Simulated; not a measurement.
# C₂H₉InN₂OSi: one molecule under many settings, part 2 of 2

Gaussian basis; the settings change from run to run.

### 7 wB97/ANO-RCC-VTZP

This run has multiplicity 3.

The input, in.yaml:

```yaml
crystal:
  periodic: [false, false, false]
  atoms:
    - {symbol: N, position_ang: [0.126292, 0.687976, 1.256141]}
    - {symbol: C, position_ang: [0.683625, 0.192723, -0.060179]}
    - {symbol: Si, position_ang: [1.736628, -1.362679, 0.166048]}
    - {symbol: N, position_ang: [-0.383089, -0.214041, -0.929406]}
    - {symbol: C, position_ang: [-1.160027, 0.902302, -1.478682]}
    - {symbol: O, position_ang: [-2.246261, 1.193752, -0.621940]}
    - {symbol: In, position_ang: [-1.890466, -0.408475, 0.582699]}
    - {symbol: H, position_ang: [0.762615, 0.571643, 2.039085]}
    - {symbol: H, position_ang: [-0.110825, 1.674949, 1.195174]}
    - {symbol: H, position_ang: [1.292621, 0.987420, -0.517445]}
    - {symbol: H, position_ang: [2.411200, -1.699316, -1.107855]}
    - {symbol: H, position_ang: [0.833188, -2.465104, 0.597257]}
    - {symbol: H, position_ang: [2.764036, -1.175484, 1.236168]}
    - {symbol: H, position_ang: [-1.536044, 0.621218, -2.471657]}
    - {symbol: H, position_ang: [-0.510913, 1.787368, -1.602013]}
    - {symbol: H, position_ang: [-2.772581, -1.294242, 1.716598]}
basis:
  gaussian: {orbitals: ANO-RCC-VTZP}
magnetization: {spin_polarized: true, initial_magnetization: 2}
hamiltonian: {xc: {name: wB97}}
output: {forces: true}
```

On the command line:

```console
dft run in.yaml --threads 2 --pin off --events-out ev --progress --plain --max-ram 20480MiB --backend cuda --devices 0, --max-vram 18GiB
```

Output:

```text
Functional definition: wB97
  name "wB97"
  cite "Chai & Head-Gordon, J. Chem. Phys. 128, 084106 (2008) doi:10.1063/1.2834918"
  cite "Becke, J. Chem. Phys. 107, 8554 (1997) doi:10.1063/1.475007"
  parameter omega = 0.4/bohr
  parameter cx1 = 1.13116
  parameter cx2 = -2.74915
  parameter cx3 = 12.0900
  parameter cx4 = -5.71642
  parameter css1 = -2.55352
  parameter css2 = 11.8926
  parameter css3 = -26.9452
  parameter css4 = 17.0927
  parameter cos1 = 3.99051
  parameter cos2 = -17.0066
  parameter cos3 = 1.07292
  parameter cos4 = 8.88211
  # The coefficients of nought are those of the uniform gas.
  exchange = spin_sum(e_x_unif_sr(omega)*poly(b97_u_x, 1, cx1, cx2, cx3, cx4)) + exact_x_lr(omega)
  correlation = spin_sum(e_c_pw_same_spin*poly(b97_u_same, 1, css1, css2, css3, css4))
      + integral(e_c_pw_opposite_spin*poly(b97_u_opposite, 1, cos1, cos2, cos3, cos4))
2586 factors; their error is unknown
878 factors; integrals over basis functions are off by at most 2.0e-5 eV
mean field evaluation 1: about -175177.5832 eV, gradient 4.2e1 eV
mean field evaluation 2: about -175176.2600 eV, gradient 5.0e1 eV
mean field evaluation 4: about -175185.1980 eV, gradient 4.5e0 eV
mean field evaluation 8: about -175185.7275 eV, gradient 8.7e-1 eV
mean field evaluation 16: about -175185.9241 eV, gradient 1.3e-1 eV
mean field evaluation 32: about -175185.8592 eV, gradient 1.1e-3 eV
mean field evaluation 64: about -175185.7167 eV, gradient 2.3e0 eV
mean field -175185.85917770 eV, -6437.9615795401 hartree, gradient 2.6e-5 eV, S^2 2.011672; 6 other end points of the search recorded, 0 dependent functions left out
the calculation of the forces begins
reference -175185.85916620 eV, -6437.9615791176 hartree; 54, 52 occupied and 324, 326 virtual orbitals, 2586 factors
Total energy: -175185.85916620 eV, -6437.9615791176 hartree
Relativity: scalar
Atom 0 at     0.126292     0.687976     1.256141 Å, force    -0.181927    -0.220800    -0.760766 eV/Å
Atom 1 at     0.683625     0.192723    -0.060179 Å, force     1.550546     0.750815     0.095787 eV/Å
Atom 2 at     1.736628    -1.362679     0.166048 Å, force     0.276776    -0.913641     0.390116 eV/Å
Atom 3 at    -0.383089    -0.214041    -0.929406 Å, force     0.457104     2.040922    -0.410142 eV/Å
Atom 4 at    -1.160027     0.902302    -1.478682 Å, force     0.040805     1.234237    -1.858292 eV/Å
Atom 5 at    -2.246261     1.193752    -0.621940 Å, force     1.446673    -0.234820    -0.141644 eV/Å
Atom 6 at    -1.890466    -0.408475     0.582699 Å, force    -2.861732    -3.370670     1.774385 eV/Å
Atom 7 at     0.762615     0.571643     2.039085 Å, force    -0.097173    -0.209612    -0.192629 eV/Å
Atom 8 at    -0.110825     1.674949     1.195174 Å, force     0.029403    -0.130010    -0.086356 eV/Å
Atom 9 at     1.292621     0.987420    -0.517445 Å, force    -0.078529     0.060591     0.042557 eV/Å
Atom 10 at     2.411200    -1.699316    -1.107855 Å, force    -0.064217     0.118099    -0.029259 eV/Å
Atom 11 at     0.833188    -2.465104     0.597257 Å, force     0.097295     0.162500    -0.090024 eV/Å
Atom 12 at     2.764036    -1.175484     1.236168 Å, force    -0.107500     0.243651    -0.133779 eV/Å
Atom 13 at    -1.536044     0.621218    -2.471657 Å, force     0.093416    -0.140829     0.058500 eV/Å
Atom 14 at    -0.510913     1.787368    -1.602013 Å, force    -0.078718    -0.000468     0.012406 eV/Å
Atom 15 at    -2.772581    -1.294242     1.716598 Å, force    -0.522221     0.610033     1.329140 eV/Å
Dipole moment:     1.289609     0.633198     0.095870 e Å
```

Run time: 32 s. Hardware: 1 × H100 (card shared with other runs) with 2 threads of AMD EPYC 7R13, shared host; peak host memory 1.8 GiB.

Largest force 4.764 eV/Å, dipole 6.92 D, ⟨S²⟩ 2.012.

### 8 HSE06/def2-mTZVP

Set apart from the defaults: charge +1, multiplicity 2, D3(BJ) with three-body dispersion.

in.yaml, as its differences from that of step 7:

```diff
@@ -20,5 +20,5 @@
 basis:
-  gaussian: {orbitals: ANO-RCC-VTZP}
-magnetization: {spin_polarized: true, initial_magnetization: 2}
-hamiltonian: {xc: {name: wB97}}
-output: {forces: true}
+  gaussian: {orbitals: def2-mTZVP}
+total_charge: 1
+magnetization: {spin_polarized: true, initial_magnetization: 1}
+hamiltonian: {xc: {name: HSE06}, dispersion: d3bjatm}
```

On the command line:

```console
dft run in.yaml --threads 2 --pin off --events-out ev --progress --plain --max-ram 20480MiB --backend cpu
```

Output:

```text
Functional definition: HSE06
  name "HSE06"
  cite "Heyd, Scuseria & Ernzerhof, J. Chem. Phys. 118, 8207 (2003) doi:10.1063/1.1564060"
  cite "Krukau, Vydrov, Izmaylov & Scuseria, J. Chem. Phys. 125, 224106 (2006) doi:10.1063/1.2404663"
  cite "Heyd & Scuseria, J. Chem. Phys. 120, 7274 (2004) doi:10.1063/1.1668634"
  cite "Ernzerhof & Perdew, J. Chem. Phys. 109, 3313 (1998) doi:10.1063/1.476928"
  cite "Perdew, Burke & Ernzerhof, Phys. Rev. Lett. 77, 3865 (1996) doi:10.1103/PhysRevLett.77.3865"
  parent pbe
  parameter a = 0.25
  parameter omega = 0.11/bohr
  # The whole range is PBE's own exchange, as in plane waves. The composition of these papers is wPBEh.
  exchange = pbe_x - a*pbe_x_sr(omega) + a*exact_x_sr(omega)
  correlation = pbe_c
1850 factors; their error is unknown
175 factors; integrals over basis functions are off by at most 3.7e-7 eV
mean field evaluation 1: about -20246.4866 eV, gradient 8.1e1 eV
mean field evaluation 2: about -19879.8256 eV, gradient 2.2e2 eV
mean field evaluation 4: about -20267.1936 eV, gradient 5.5e1 eV
mean field evaluation 8: about -20280.4519 eV, gradient 1.7e0 eV
mean field evaluation 16: about -20280.5601 eV, gradient 4.6e-2 eV
mean field evaluation 32: about -20280.5601 eV, gradient 3.2e-5 eV
mean field -20280.56012269 eV, -745.2968378515 hartree, gradient 3.2e-5 eV, S^2 0.759558; 2 other end points of the search recorded, 0 dependent functions left out
reference -20280.56018418 eV, -745.2968401111 hartree; 39, 38 occupied and 146, 147 virtual orbitals, 1850 factors
Total energy: -20280.89993207 eV, -745.3093256158 hartree
```

Wall time 18 s (2 threads of AMD EPYC 7R13, shared host); peak memory 1 GiB.

⟨S²⟩ 0.760.

### 9 wB97X-V/def2-SVPD

in.yaml, as its differences from that of step 8:

```diff
@@ -20,5 +20,4 @@
 basis:
-  gaussian: {orbitals: def2-mTZVP}
-total_charge: 1
-magnetization: {spin_polarized: true, initial_magnetization: 1}
-hamiltonian: {xc: {name: HSE06}, dispersion: d3bjatm}
+  gaussian: {orbitals: def2-SVPD}
+hamiltonian: {xc: {name: wB97X-V}}
+output: {forces: true}
```

Launched as before.

Output:

```text
Functional definition: wB97X-V
  name "wB97X-V"
  cite "Mardirossian & Head-Gordon, Phys. Chem. Chem. Phys. 16, 9904 (2014) doi:10.1039/C3CP54374A"
  cite "Becke, J. Chem. Phys. 107, 8554 (1997) doi:10.1063/1.475007"
  cite "Vydrov & Van Voorhis, J. Chem. Phys. 133, 244103 (2010) doi:10.1063/1.3521275"
  parameter omega = 0.3/bohr
  parameter cx = 0.167
  parameter cx1 = 0.603
  parameter cx2 = 1.194
  parameter css0 = 0.556
  parameter css1 = -0.257
  parameter cos0 = 1.219
  parameter cos1 = -1.850
  parameter b = 6.0
  parameter c = 0.01
  exchange = spin_sum(e_x_unif_sr(omega)*poly(b97_u_x, 1 - cx, cx1, cx2)) + cx*exact_x_sr(omega) + exact_x_lr(omega)
  correlation = spin_sum(e_c_pw_same_spin*poly(b97_u_same, css0, css1))
      + integral(e_c_pw_opposite_spin*poly(b97_u_opposite, cos0, cos1)) + vv10(b, c)
2052 factors; their error is unknown
818 factors; integrals over basis functions are off by at most 7.2e-6 eV
mean field evaluation 1: about -20278.1911 eV, gradient 6.4e1 eV
mean field evaluation 2: about -20273.8403 eV, gradient 8.2e1 eV
mean field evaluation 4: about -20286.8977 eV, gradient 5.1e0 eV
mean field evaluation 8: about -20286.9596 eV, gradient 1.3e-1 eV
mean field evaluation 16: about -20286.9946 eV, gradient 5.0e-4 eV
mean field -20286.99464278 eV, -745.5333021034 hartree, gradient 5.4e-5 eV, S^2 0.000000; 0 other end points of the search recorded, 0 dependent functions left out
the calculation of the forces begins
reference -20286.99463983 eV, -745.5333019951 hartree; 39, 39 occupied and 192, 192 virtual orbitals, 2052 factors
Total energy: -20286.99463983 eV, -745.5333019951 hartree
Atom 0 at     0.126292     0.687976     1.256141 Å, force    -0.062607    -0.069584    -0.040824 eV/Å
Atom 1 at     0.683625     0.192723    -0.060179 Å, force     0.204094    -0.062355     0.149388 eV/Å
Atom 2 at     1.736628    -1.362679     0.166048 Å, force     0.095895    -0.110851     0.016915 eV/Å
Atom 3 at    -0.383089    -0.214041    -0.929406 Å, force    -0.191611    -0.154420    -0.105159 eV/Å
Atom 4 at    -1.160027     0.902302    -1.478682 Å, force     0.091965     0.011677    -0.213759 eV/Å
Atom 5 at    -2.246261     1.193752    -0.621940 Å, force    -0.184454     0.236308     0.047601 eV/Å
Atom 6 at    -1.890466    -0.408475     0.582699 Å, force    -0.139523    -0.311592     0.318482 eV/Å
Atom 7 at     0.762615     0.571643     2.039085 Å, force     0.077551    -0.021726     0.161748 eV/Å
Atom 8 at    -0.110825     1.674949     1.195174 Å, force    -0.070614     0.199101     0.007045 eV/Å
Atom 9 at     1.292621     0.987420    -0.517445 Å, force     0.127302     0.198966    -0.103311 eV/Å
Atom 10 at     2.411200    -1.699316    -1.107855 Å, force     0.044698    -0.022554    -0.090886 eV/Å
Atom 11 at     0.833188    -2.465104     0.597257 Å, force    -0.070277    -0.075559     0.038118 eV/Å
Atom 12 at     2.764036    -1.175484     1.236168 Å, force     0.066306     0.024709     0.075948 eV/Å
Atom 13 at    -1.536044     0.621218    -2.471657 Å, force    -0.106145    -0.035237    -0.225110 eV/Å
Atom 14 at    -0.510913     1.787368    -1.602013 Å, force     0.109328     0.207072    -0.028008 eV/Å
Atom 15 at    -2.772581    -1.294242     1.716598 Å, force     0.008091    -0.013955    -0.008189 eV/Å
Dipole moment:     0.393553    -0.051687     0.708346 e Å
```

It took 25 s on 2 threads of AMD EPYC 7R13, shared host; peak memory 1.4 GiB.

Largest force 0.467 eV/Å, dipole 3.90 D.

### 10 All runs side by side

```csv
level,charge,multiplicity,geometry,functions,energy (eV),time
rPW86-PBE/ANO-RCC-VTZP,0,1,relaxed,378,-175240.560,14 s
SPW92/def2-TZVPD,1,2,"relaxed, point charge",368,-20190.944,23 s
RPA/x2c-TZVPPall,0,1,"relaxed, point charge",383,-175104.626,7.5 s
SVWN5/def2-mTZVP,1,2,shaken,185,-20192.529,5.5 s
PBEsol/def2-TZVP,0,1,relaxed,296,-20240.898,6.5 s
wB97/ANO-RCC-VTZP,0,3,relaxed,378,-175185.859,32 s
HSE06/def2-mTZVP,1,2,relaxed,185,-20280.900,18 s
wB97X-V/def2-SVPD,0,1,relaxed,231,-20286.995,25 s
```

### 11 What came out

What follows sums up all 2 parts.

```
                                         quantity                    value
                                             runs                        8
                                         quickest  SVWN5/def2-mTZVP, 5.5 s
                                          slowest  wB97/ANO-RCC-VTZP, 32 s
spread of total energies, same state and geometry              154999.7 eV
                  dipole, same state and geometry           3.41 to 3.90 D
```

wB97/ANO-RCC-VTZP took 6 times as long as SVWN5/def2-mTZVP. The jobs differ in tasks and options as well as level. The totals spread over 155000 eV; they can't be compared across methods or bases. Some of these runs are scalar-relativistic and others not, which shifts the totals of all-electron atoms past neon by eV; core potentials, where a basis has them, take the core out of the total altogether. At the PBE0-D4/def2-TZVP geometry and in the same state, runs without warnings or point charges leave forces up to 1.12 eV/Å (rPW86-PBE/ANO-RCC-VTZP). At that geometry and state the dipole changes by 14 % between the lowest and highest value.
